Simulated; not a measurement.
# KCl: which structure is lowest, part 3 of 4

3 trial structures of KCl are relaxed, then compared.

DFT r2SCAN, scalar-relativistic, plane waves, PAW. Earlier steps stand in the parts before.

## 12. Relaxing cell and atoms (candidate C)

input.yaml reads:

```yaml
crystal:
  lattice:
    - [6.386074405, 0.0, 0.0]
    - [-3.1930372025, 5.5305026652, 0.0]
    - [0.0, 0.0, 5.1524009404]
  atoms:
    - { symbol: K, position: [0.5, 0.0, 0.0] }
    - { symbol: K, position: [0.5, 0.5, 0.0] }
    - { symbol: K, position: [0.0, 0.5, 0.0] }
    - { symbol: Cl, position: [0.0, 0.0, 0.0] }
    - { symbol: Cl, position: [0.3333333333, 0.6666666667, 0.5] }
    - { symbol: Cl, position: [0.6666666667, 0.3333333333, 0.5] }
basis:
  ecutwfc: 500
kpoints:
  mp_grid: { grid: [6, 6, 6] }
hamiltonian:
  xc: r2scan
scf:
  occupations: { method: gaussian, width: 0.02 }
output:
  forces: true
  stress: true
  eigenvalues: true
  write_density: true
  write_potential: true
  elf: true
  volumetric_format: npy
relax:
  adjacent_minimum: "off"
  f_tol: 0.01
  max_steps: 80
  cell: { stress_tol: 0.05 }
```

Started as:

```console
$ dft run input.yaml --threads 1 --pin off --max-ram 3072MiB --backend cpu --events-out ev --progress --plain --runs-dir out
```

What it wrote:

```text
Warning: RAYON_NUM_THREADS=1 ignored (pool sized by the plan → 1); use --threads N
Engine: dft, aarch64-unknown-linux-gnu
Pseudopotentials: kind: paw
Pseudopotential: K, paw, valence charge 9, recommended cutoff 500 eV (meta_gga), K.paw
Pseudopotential: Cl, paw, valence charge 7, recommended cutoff 500 eV (meta_gga), Cl.paw
Functional definition: r2SCAN
  parameter k0 = 0.174
  parameter k1 = 0.065
  parameter a1 = 4.9479
  exchange = r2scan_x(k0 = k0, k1 = k1, a1 = a1)
  correlation = r2scan_c
Crystal: 6 atoms, lattice volume = 181.974 Å³
Basis set: ecut = 500 eV, 4609 PW (Γ), exchange–correlation on 192×192×160 points (64 copies of the dense FFT grid, shifted against one another)
Bands: 30, of which v1, the nominal top of the filled ones, is band 24 counted from 1 (23 counted from 0)
Symmetry: 24 space group operations
Space group: P6/mmm (ITA 191), of the structure as read, at distance tolerance 5.7e-5 Å
k-points: 28 of 216
Non-local potential: K, projectors of the file, l = 0: 3, l = 1: 2, l = 2: 2
Non-local potential: Cl, projectors of the file, l = 0: 2, l = 1: 2, l = 2: 2
PAW form: soft (Blöchl's): semilocal exchange-correlation on the pseudo side does not see the compensation charge
PAW frozen core: K, regenerated for the run's functional (the file was generated under x = pbe(κ = 0.804, μ = 0.2195149727645171), c = pbe(β = 0.06672455060314922))
PAW frozen core: Cl, regenerated for the run's functional (the file was generated under x = pbe(κ = 0.804, μ = 0.2195149727645171), c = pbe(β = 0.06672455060314922))
PAW one-centre angular grid: K, 302 points (default); XC on 160 Gauss nodes
PAW one-centre angular grid: Cl, 302 points (default); XC on 160 Gauss nodes
Initial density: superposition of atomic densities (neutral atoms: chi_scale 0, normalization atom), corrected by the library's trained network
Initial wavefunctions: pseudopotential atomic-orbital guess
Functional: x = r2scan, c = r2scan; τ floored in thin density (d = 2e-4 eV/Å³)
SCF iter   1: F=—  HF=-7889.204874 eV  |F-HF|=—  |Δ(HF+E_count)|=         —  Δρ=4.00e-3  dr2=1.78e-2  dr2_τ=5.28e-3  ethr=1.77e-3  ⟨swp⟩=10.0  Hψ=4769  notcnv=0
preconditioner: auto → Resta (q_TF=auto, 2.185 Å⁻¹)  ε∞=2.4  [insulator: Δε(μ)=4.676 eV  Ē_g=15.125 eV  σ=0.020 eV  W_gap=1.00  n_scr=26 (ndim 8)  ℏωp=17.8 eV  f_vac=0.117  D(μ)=0.00/eV (n_scr^D=0)  ε∞_Penn≈2.4]
SCF iter   2: F=—  HF=-7889.253260 eV  |F-HF|=—  |Δ(HF+E_count)|=   4.84e-2  Δρ=1.99e-3  dr2=4.61e-3  dr2_τ=1.39e-4  ethr=3.70e-5  ⟨swp⟩=3.4  Hψ=1913  notcnv=0  defer=41
SCF iter   3: F=—  HF=-7889.252445 eV  |F-HF|=—  |Δ(HF+E_count)|=   8.15e-4  Δρ=2.71e-4  dr2=1.39e-4  dr2_τ=1.65e-5  ethr=9.61e-6  ⟨swp⟩=2.2  Hψ=1478  notcnv=0  defer=41
SCF iter   4: F=—  HF=-7889.252517 eV  |F-HF|=—  |Δ(HF+E_count)|=   7.17e-5  Δρ=4.43e-5  dr2=4.22e-6  dr2_τ=1.45e-6  ethr=2.89e-7  ⟨swp⟩=2.3  Hψ=1467  notcnv=0  defer=41
SCF iter   5: F=—  HF=-7889.252527 eV  |F-HF|=—  |Δ(HF+E_count)|=   1.05e-5  Δρ=1.26e-5  dr2=3.02e-7  dr2_τ=3.08e-8  ethr=8.79e-9  ⟨swp⟩=2.0  Hψ=1356  notcnv=0  defer=41
SCF iter   6: F=-7889.252527 eV  HF=-7889.252527 eV  |F-HF|=1.15e-8  |Δ(HF+E_count)|=   2.20e-7  Δρ=1.90e-6  dr2=9.17e-9  dr2_τ=7.91e-10  ethr=2.08e-10  ⟨swp⟩=14.2  Hψ=6157  notcnv=0
SCF 1 converged in 6 iterations: F = -7889.252527 eV  dr2 = 9.17e-9
relax step   1: F+E_penalty+E_count = -7889.25252748 eV  Δ(F+E_penalty+E_count) = +0.000e0 eV  max|allowed force component| = 1.118e-17 eV/Å  Δτ_max = 0.0000 Å  P = +0.465 GPa  Ω = 181.974 Å³  (6 SCF iters, dr2 threshold 1.00e-7 eV, accepted)
Crystal: 6 atoms, lattice volume = 182.848 Å³
Basis set: ecut = 500 eV, 4619 PW (Γ), exchange–correlation on 192×192×160 points (64 copies of the dense FFT grid, shifted against one another)
Initial density: handed on by an earlier stage of this run
Initial wavefunctions: those handed on with the density
iter 1 solved again at ethr=1.21e-5 eV; its pass at ethr=3.10e-3 eV (dr2=5.80e-3 eV) is discarded
SCF iter   1: F=—  HF=-7889.667051 eV  |F-HF|=—  |Δ(HF+E_count)|=         —  Δρ=1.92e-3  dr2=6.01e-3  dr2_τ=9.01e-2  ethr=1.21e-5  ⟨swp⟩=2.9  Hψ=5656  notcnv=0
preconditioner: auto → Resta (q_TF=auto, 2.183 Å⁻¹)  ε∞=2.4  [insulator: Δε(μ)=4.957 eV  Ē_g=15.104 eV  σ=0.020 eV  W_gap=1.00  n_scr=26 (ndim 8)  ℏωp=17.8 eV  f_vac=0.118  D(μ)=0.00/eV (n_scr^D=0)  ε∞_Penn≈2.4]
SCF iter   2: F=—  HF=-7889.694131 eV  |F-HF|=—  |Δ(HF+E_count)|=   2.71e-2  Δρ=1.04e-3  dr2=1.76e-3  dr2_τ=1.20e-4  ethr=1.21e-5  ⟨swp⟩=3.1  Hψ=1847  notcnv=0
SCF iter   3: F=—  HF=-7889.694438 eV  |F-HF|=—  |Δ(HF+E_count)|=   3.07e-4  Δρ=3.10e-4  dr2=1.66e-4  dr2_τ=3.43e-5  ethr=3.66e-6  ⟨swp⟩=2.3  Hψ=1651  notcnv=0
SCF iter   4: F=—  HF=-7889.694732 eV  |F-HF|=—  |Δ(HF+E_count)|=   2.94e-4  Δρ=1.58e-4  dr2=2.66e-5  dr2_τ=2.75e-6  ethr=3.45e-7  ⟨swp⟩=2.0  Hψ=1525  notcnv=0
SCF iter   5: F=—  HF=-7889.694785 eV  |F-HF|=—  |Δ(HF+E_count)|=   5.21e-5  Δρ=3.05e-5  dr2=1.72e-6  dr2_τ=2.17e-7  ethr=5.54e-8  ⟨swp⟩=2.0  Hψ=1512  notcnv=0
SCF iter   6: F=-7889.694787 eV  HF=-7889.694787 eV  |F-HF|=4.40e-8  |Δ(HF+E_count)|=   2.27e-6  Δρ=6.27e-6  dr2=5.56e-8  dr2_τ=6.96e-9  ethr=1.25e-9  ⟨swp⟩=11.2  Hψ=6560  notcnv=0
SCF 2 converged in 6 iterations: F = -7889.694787 eV  dr2 = 5.56e-8
relax step   2: F+E_penalty+E_count = -7889.69478688 eV  Δ(F+E_penalty+E_count) = -4.423e-1 eV  max|allowed force component| = 1.850e-17 eV/Å  Δτ_max = 0.0000 Å  P = +0.664 GPa  Ω = 182.848 Å³  energy of the carried Pulay correction = -5.739e-5 eV  (6 SCF iters, dr2 threshold 6.00e-7 eV, accepted)
Crystal: 6 atoms, lattice volume = 186.715 Å³
Basis set: ecut = 500 eV, 4721 PW (Γ), exchange–correlation on 192×192×160 points (64 copies of the dense FFT grid, shifted against one another)
iter 1 solved again at ethr=1.88e-5 eV; its pass at ethr=3.10e-3 eV (dr2=9.01e-3 eV) is discarded
SCF iter   1: F=—  HF=-7889.866958 eV  |F-HF|=—  |Δ(HF+E_count)|=         —  Δρ=2.37e-3  dr2=9.66e-3  dr2_τ=1.27e-1  ethr=1.88e-5  ⟨swp⟩=2.7  Hψ=5856  notcnv=0
preconditioner: auto → Resta (q_TF=auto, 2.176 Å⁻¹)  ε∞=2.4  [insulator: Δε(μ)=4.795 eV  Ē_g=15.069 eV  σ=0.020 eV  W_gap=1.00  n_scr=32 (ndim 8)  ℏωp=17.6 eV  f_vac=0.127  D(μ)=0.00/eV (n_scr^D=0)  ε∞_Penn≈2.4]
SCF iter   2: F=—  HF=-7889.989783 eV  |F-HF|=—  |Δ(HF+E_count)|=   1.23e-1  Δρ=1.16e-3  dr2=2.64e-3  dr2_τ=1.83e-4  ethr=1.88e-5  ⟨swp⟩=3.4  Hψ=1873  notcnv=0
SCF iter   3: F=—  HF=-7889.989924 eV  |F-HF|=—  |Δ(HF+E_count)|=   1.41e-4  Δρ=3.77e-4  dr2=3.21e-4  dr2_τ=5.27e-5  ethr=5.50e-6  ⟨swp⟩=3.0  Hψ=1679  notcnv=0
SCF iter   4: F=—  HF=-7889.990268 eV  |F-HF|=—  |Δ(HF+E_count)|=   3.44e-4  Δρ=1.62e-4  dr2=3.78e-5  dr2_τ=3.51e-6  ethr=6.69e-7  ⟨swp⟩=2.6  Hψ=1581  notcnv=0
SCF iter   5: F=—  HF=-7889.990327 eV  |F-HF|=—  |Δ(HF+E_count)|=   5.90e-5  Δρ=3.82e-5  dr2=3.31e-6  dr2_τ=3.45e-7  ethr=7.88e-8  ⟨swp⟩=2.0  Hψ=1396  notcnv=0
SCF iter   6: F=-7889.990330 eV  HF=-7889.990330 eV  |F-HF|=8.62e-8  |Δ(HF+E_count)|=   3.44e-6  Δρ=8.98e-6  dr2=1.25e-7  dr2_τ=1.85e-8  ethr=1.25e-9  ⟨swp⟩=11.5  Hψ=6646  notcnv=0
SCF 3 converged in 6 iterations: F = -7889.990330 eV  dr2 = 1.25e-7
relax step   3: F+E_penalty+E_count = -7889.99033017 eV  Δ(F+E_penalty+E_count) = -2.955e-1 eV  max|allowed force component| = 1.812e-17 eV/Å  Δτ_max = 0.0000 Å  P = +0.819 GPa  Ω = 186.715 Å³  energy of the carried Pulay correction = -3.323e-4 eV  (6 SCF iters, dr2 threshold 6.00e-7 eV, accepted)
[... 11 lines left out ...]
relax step   4: F+E_penalty+E_count = -7890.11920014 eV  Δ(F+E_penalty+E_count) = -1.289e-1 eV  max|allowed force component| = 3.951e-18 eV/Å  Δτ_max = 0.0000 Å  P = +0.200 GPa  Ω = 198.502 Å³  energy of the carried Pulay correction = -1.153e-3 eV  (6 SCF iters, dr2 threshold 6.00e-7 eV, accepted)
[... 11 lines left out ...]
relax step   5: F+E_penalty+E_count = -7890.13310336 eV  Δ(F+E_penalty+E_count) = -1.390e-2 eV  max|allowed force component| = 3.373e-18 eV/Å  Δτ_max = 0.0000 Å  P = +0.092 GPa  Ω = 202.405 Å³  energy of the carried Pulay correction = -1.413e-3 eV  (6 SCF iters, dr2 threshold 4.86e-7 eV, accepted)
[... 11 lines left out ...]
relax step   6: F+E_penalty+E_count = -7890.13366899 eV  Δ(F+E_penalty+E_count) = -5.656e-4 eV  max|allowed force component| = 2.313e-18 eV/Å  Δτ_max = 0.0000 Å  P = +0.012 GPa  Ω = 203.847 Å³  energy of the carried Pulay correction = -1.508e-3 eV  (6 SCF iters, dr2 threshold 3.41e-8 eV, accepted)
Basis set: ecut = 500 eV, 5171 PW (Γ), exchange–correlation on 216×216×144 points (64 copies of the dense FFT grid, shifted against one another)
Initial wavefunctions: pseudopotential atomic-orbital guess (no wavefunctions were taken with the density)
iter 1 solved again at ethr=1.27e-7 eV; its pass at ethr=3.10e-3 eV (dr2=6.10e-5 eV) is discarded
SCF iter   1: F=—  HF=-7890.135818 eV  |F-HF|=—  |Δ(HF+E_count)|=         —  Δρ=2.86e-4  dr2=1.62e-5  dr2_τ=6.72e-5  ethr=1.27e-7  ⟨swp⟩=3.3  Hψ=6773  notcnv=0
preconditioner: auto → Resta (q_TF=auto, 2.144 Å⁻¹)  ε∞=2.3  [insulator: Δε(μ)=4.184 eV  Ē_g=14.965 eV  σ=0.020 eV  W_gap=1.00  n_scr=32 (ndim 8)  ℏωp=16.9 eV  f_vac=0.155  D(μ)=0.00/eV (n_scr^D=0)  ε∞_Penn≈2.3]
SCF iter   2: F=—  HF=-7890.136092 eV  |F-HF|=—  |Δ(HF+E_count)|=   2.74e-4  Δρ=1.50e-4  dr2=4.33e-6  dr2_τ=5.84e-6  ethr=3.38e-8  ⟨swp⟩=2.9  Hψ=1556  notcnv=0
SCF iter   3: F=—  HF=-7890.136313 eV  |F-HF|=—  |Δ(HF+E_count)|=   2.21e-4  Δρ=4.86e-6  dr2=1.40e-8  dr2_τ=1.54e-8  ethr=9.01e-9  ⟨swp⟩=2.0  Hψ=1512  notcnv=0
SCF iter   4: F=—  HF=-7890.136313 eV  |F-HF|=—  |Δ(HF+E_count)|=   2.65e-8  Δρ=8.94e-7  dr2=4.20e-10  dr2_τ=3.35e-10  ethr=2.91e-11  ⟨swp⟩=2.0  Hψ=1428  notcnv=0
SCF iter   5: F=-7890.136313 eV  HF=-7890.136313 eV  |F-HF|=2.17e-10  |Δ(HF+E_count)|=   5.04e-9  Δρ=2.02e-7  dr2=3.51e-11  dr2_τ=1.58e-11  ethr=1.00e-12  ⟨swp⟩=7.2  Hψ=4226  notcnv=0
SCF 7 converged in 5 iterations: F = -7890.136313 eV  dr2 = 3.51e-11
relax step   7: F+E_penalty+E_count = -7890.13631285 eV  Δ(F+E_penalty+E_count) = -2.644e-3 eV  max|allowed force component| = 4.048e-18 eV/Å  Δτ_max = 0.0000 Å  P = +0.013 GPa  Ω = 203.847 Å³  stress off target by 1.76e-2 GPa  SCF on the basis re-selected at this cell (its energy is not comparable with the rows above)  (5 SCF iters)
basis re-selected at this cell: Δ(F+E_penalty+E_count) = -2.644e-3 eV, ΔP = +0.001 GPa vs the last step (what re-selecting the basis moved, of the pressure what is left beyond the Pulay correction that the steps carried, after the strain that the cell walked since its last selection, with what the two solves' SCF thresholds leave and, on support functions, any second-order correction that the steps lacked; it is no measure of the basis error at this ecutwfc). The dense FFT grid was sized anew with the basis: this SCF ran on 54×54×36 points, the steps before it on 48×48×40, so part of this shift can come from that change (see relax.cell in the input reference). This SCF's stress stands 1.76e-2 GPa from its target on what of the cell is left free (relax.cell.stress_tol is 5.00e-2 GPa) and its largest allowed force component is 4.05e-18 eV/Å (relax.f_tol is 1.00e-2 eV/Å): within both
SCF converged after 5 iterations
Free energy (F): -7890.136313 eV
Harris-Foulkes:  -7890.136313 eV  (|F-HF|=2.17e-10)
Internal energy: -7890.136313 eV  (E = F + TS)
E sigma→0 (E₀):  -7890.136313 eV
Fermi energy:    3.325383 eV
--- Per-component energies (eV) ---
  E_band       = -471.654708
  E_kinetic    = 1246.266784
  E_local      = -2829.486854  (includes V_loc(G=0)·N_el)
  E_nonlocal   = 122.393014
  E_hartree    = 980.765372
  E_xc         = -716.108973
  E_vxc        = -966.625351  (∫ρ·V_xc dr)
  E_paw        = -4363.309933  (= ΣΔE_a)
  E_vpaw       = -61.452287  (= ΣTr[D̂ρ^β])
  E_aug_tail   = 0.000101  (compensation charges beyond the density's cutoff)
  E_vtau       = 55.719203  (kinetic-family band-sum trace: ∫τ·v_τ [+ j·A + Jᵃ·Aᵃ] dr)
  E_ewald      = -2329.658046
  E_core_change = -0.997776  (= ΣΔE_core)
  E_smearing   = -0.000000  (= −TS)
  E_closure    = 0.000000  (closes the sum)
  Σ components = -7890.136313   (vs F -7890.136313, Δ=0.00e0)
--- Forces (eV/Å), atoms counted from 1 ---
  atom   1  K     -0.00000000     0.00000000     0.00000000
  atom   2  K      0.00000000    -0.00000000     0.00000000
  atom   3  K      0.00000000     0.00000000     0.00000000
  atom   4  Cl     0.00000000     0.00000000     0.00000000
  atom   5  Cl    -0.00000000    -0.00000000     0.00000000
  atom   6  Cl     0.00000000     0.00000000    -0.00000000
  max |Σ_I F_I| component: 1.73e-18 eV/Å
--- Stress (GPa, compression-positive) ---
        0.017635       0.000000       0.000000
        0.000000       0.017635      -0.000000
        0.000000      -0.000000       0.004580
  P = ⅓ Tr σ = 0.0133 GPa (0.133 kbar)
--- Band table (eV; the first three rows and the last of 28) ---
  k-point 0: bands = ["-29.0828", "-29.0315", "-29.0315", "-13.6662", "-13.3180", "-11.9240", "-11.9240", "-11.7659", "-11.6608", "-11.6608", "-11.6580", "-11.6580", "-11.6534", "-11.6321", "-11.4748", "-1.3698", "-1.3429", "-1.3429", "-0.9455", "-0.7356", "-0.7356", "0.5547", "0.5547", "1.2332", "5.4176", "6.3713", "7.8694", "7.8694", "9.0130", "9.0130"]
  k-point 1: bands = ["-29.0816", "-29.0307", "-29.0307", "-13.5843", "-13.4163", "-11.9199", "-11.9199", "-11.7558", "-11.6834", "-11.6834", "-11.6557", "-11.6557", "-11.6524", "-11.6369", "-11.4667", "-1.3072", "-1.2532", "-1.2532", "-1.1949", "-0.7812", "-0.7812", "0.5648", "0.5648", "1.0892", "5.8280", "6.7787", "7.8006", "7.8006", "8.6315", "8.6315"]
  k-point 2: bands = ["-29.0791", "-29.0291", "-29.0291", "-13.5805", "-13.3800", "-12.0420", "-11.9116", "-11.9116", "-11.7279", "-11.7279", "-11.6510", "-11.6510", "-11.6504", "-11.4517", "-11.4078", "-1.6380", "-1.1842", "-1.0687", "-1.0687", "-0.8723", "-0.8723", "0.5888", "0.5888", "0.8287", "6.7031", "7.5637", "7.5637", "7.7403", "8.0863", "8.0863"]
  k-point 27: bands = ["-29.0532", "-29.0532", "-29.0284", "-13.4693", "-13.4693", "-11.9967", "-11.9967", "-11.9119", "-11.7502", "-11.7292", "-11.7264", "-11.7264", "-11.5023", "-11.5023", "-11.3492", "-1.4794", "-1.4794", "-1.0971", "-0.9486", "-0.9486", "-0.8093", "0.5201", "0.5201", "0.7411", "8.1202", "8.2051", "8.4695", "8.5066", "8.5066", "8.5941"]
--- Relaxed structure (6 steps of the walk, 6 accepted, 1 SCFs on fresh bases) ---
  F+E_penalty+E_count = -7890.13631285 eV   max|allowed force component| = 4.048e-18 eV/Å   (the final SCF, on the basis selected at the relaxed cell)
  cell:  # Å, volume = 203.8466 Å³
    - [7.284225231515116, -3.6164855149258484e-33, 2.5321251831070583e-34]
    - [-3.642112615757558, 6.308324097379673, 6.135528948462156e-35]
    - [2.042964636369077e-34, -5.837041818197362e-35, 4.436148522135131]
  atoms:
    - { symbol: K, position: [0.5, 2.691890094615689e-35, 1.1307878622032551e-35] }
    - { symbol: K, position: [0.5, 0.5, 4.425809595538708e-35] }
    - { symbol: K, position: [-7.368330010081343e-70, 0.5, 2.454637066733895e-35] }
    - { symbol: Cl, position: [2.890177715435333e-35, -6.544572773546285e-36, 2.994884352406325e-35] }
    - { symbol: Cl, position: [0.3333333333333333, 0.6666666666666667, 0.5] }
    - { symbol: Cl, position: [0.6666666666666667, 0.33333333333333337, 0.5] }
```

Run time: 2.7 min. Hardware: 1 thread of Arm Neoverse V1, shared host; peak memory 0.94 GiB.

The steps of the relaxation:

```csv
step,E - E(step 1) (eV/cell),largest force component (eV/Å),pressure (GPa),volume (Å³)
1,0.0000,0.0000,0.47,181.97
2,-0.4423,0.0000,0.66,182.85
3,-0.7378,0.0000,0.82,186.71
4,-0.8667,0.0000,0.20,198.50
5,-0.8806,0.0000,0.09,202.41
6,-0.8811,0.0000,0.01,203.85
7,-0.8838,0.0000,0.01,203.85
```

Step 1 is the start. Step 7 repeats the geometry before it on a plane-wave basis chosen anew for that cell, so its energy need not be comparable with the rows above.

|  | before | after | change |
| --- | --- | --- | --- |
| a (Å) | 6.386 | 7.284 | +14.1 % |
| b (Å) | 6.386 | 7.284 | +14.1 % |
| c (Å) | 5.152 | 4.436 | -13.9 % |
| volume (Å³/atom) | 30.33 | 33.97 | +12.0 % |
| shortest distance (Å) | 3.168 | 3.056 | -3.5 % |
| space group (0.01 Å) | P6/mmm | P6/mmm | same |

The run keeps the 24 symmetry operations of the start, so it could not have lowered the symmetry.

Density in a lattice plane of the grid's cell (edges 7.28 and 7.28 Å, at 0.000 of the third edge), which holds K and Cl.

Values in e/Å³, 12 rows by 12 columns:
```
 1.66  0.47  0.07  0.03  0.35  2.37  2.40  0.37  0.03  0.07  0.47  1.66
 0.26  0.07  0.02  0.02  0.14  0.34  0.15  0.02  0.02  0.07  0.26  0.47
 0.04  0.03  0.02  0.02  0.03  0.03  0.02  0.02  0.03  0.04  0.07  0.07
 0.16  0.35  0.14  0.03  0.02  0.03  0.16  0.35  0.14  0.03  0.02  0.03
 2.42  2.37  0.34  0.03  0.03  0.39  2.39  2.34  0.35  0.02  0.02  0.37
 4.07  2.40  0.15  0.02  0.16  2.39  4.11  2.39  0.16  0.02  0.15  2.40
 2.42  0.37  0.02  0.02  0.35  2.34  2.39  0.39  0.03  0.03  0.34  2.37
 0.16  0.03  0.02  0.03  0.14  0.35  0.16  0.03  0.02  0.03  0.14  0.35
 0.04  0.07  0.07  0.04  0.03  0.02  0.02  0.03  0.03  0.02  0.02  0.03
 0.26  0.47  0.26  0.07  0.02  0.02  0.15  0.34  0.14  0.02  0.02  0.07
 1.66  1.66  0.47  0.07  0.03  0.37  2.40  2.37  0.35  0.03  0.07  0.47
-0.34  1.66  0.26  0.04  0.16  2.42  4.07  2.42  0.16  0.04  0.26  1.66
```
Columns run along the first of these edges and rows up along the second, over one cell in 12 and 12 even steps from the bottom left corner. Atoms in the plane (fractional): K at (0.50, 0.00), K at (0.50, 0.50), K at (1.00, 0.50), Cl at (0.00, 1.00).

ELF in the same plane.

Values, 12 rows by 12 columns:
```
0.84 0.83 0.48 0.02 0.69 0.88 0.88 0.68 0.02 0.48 0.83 0.84
0.78 0.48 0.03 0.02 0.39 0.64 0.40 0.02 0.03 0.49 0.78 0.83
0.08 0.02 0.02 0.00 0.01 0.02 0.00 0.02 0.01 0.07 0.49 0.48
0.37 0.69 0.39 0.01 0.01 0.02 0.39 0.69 0.36 0.01 0.03 0.02
0.87 0.88 0.64 0.02 0.02 0.61 0.87 0.87 0.69 0.02 0.02 0.68
0.53 0.88 0.40 0.00 0.39 0.87 0.56 0.87 0.39 0.00 0.40 0.88
0.87 0.68 0.02 0.02 0.69 0.87 0.87 0.61 0.02 0.02 0.64 0.88
0.37 0.02 0.03 0.01 0.36 0.69 0.39 0.02 0.01 0.01 0.39 0.69
0.08 0.48 0.49 0.07 0.01 0.02 0.00 0.02 0.01 0.00 0.02 0.02
0.78 0.83 0.78 0.49 0.03 0.02 0.40 0.64 0.39 0.02 0.03 0.48
0.84 0.84 0.83 0.48 0.02 0.68 0.88 0.88 0.69 0.02 0.48 0.83
0.16 0.84 0.78 0.08 0.37 0.87 0.53 0.87 0.37 0.08 0.78 0.84
```
Columns run along the first of these edges and rows up along the second, over one cell in 12 and 12 even steps from the bottom left corner. Atoms in the plane (fractional): K at (0.50, 0.00), K at (0.50, 0.50), K at (1.00, 0.50), Cl at (0.00, 1.00).

Both are smooth fields of the valence electrons: close to the nuclei they are not physical.

Outside the cores ELF peaks at 0.89 in the shell around Cl, 0.8 Å from Cl.

(Continued in part 4 of 4.)
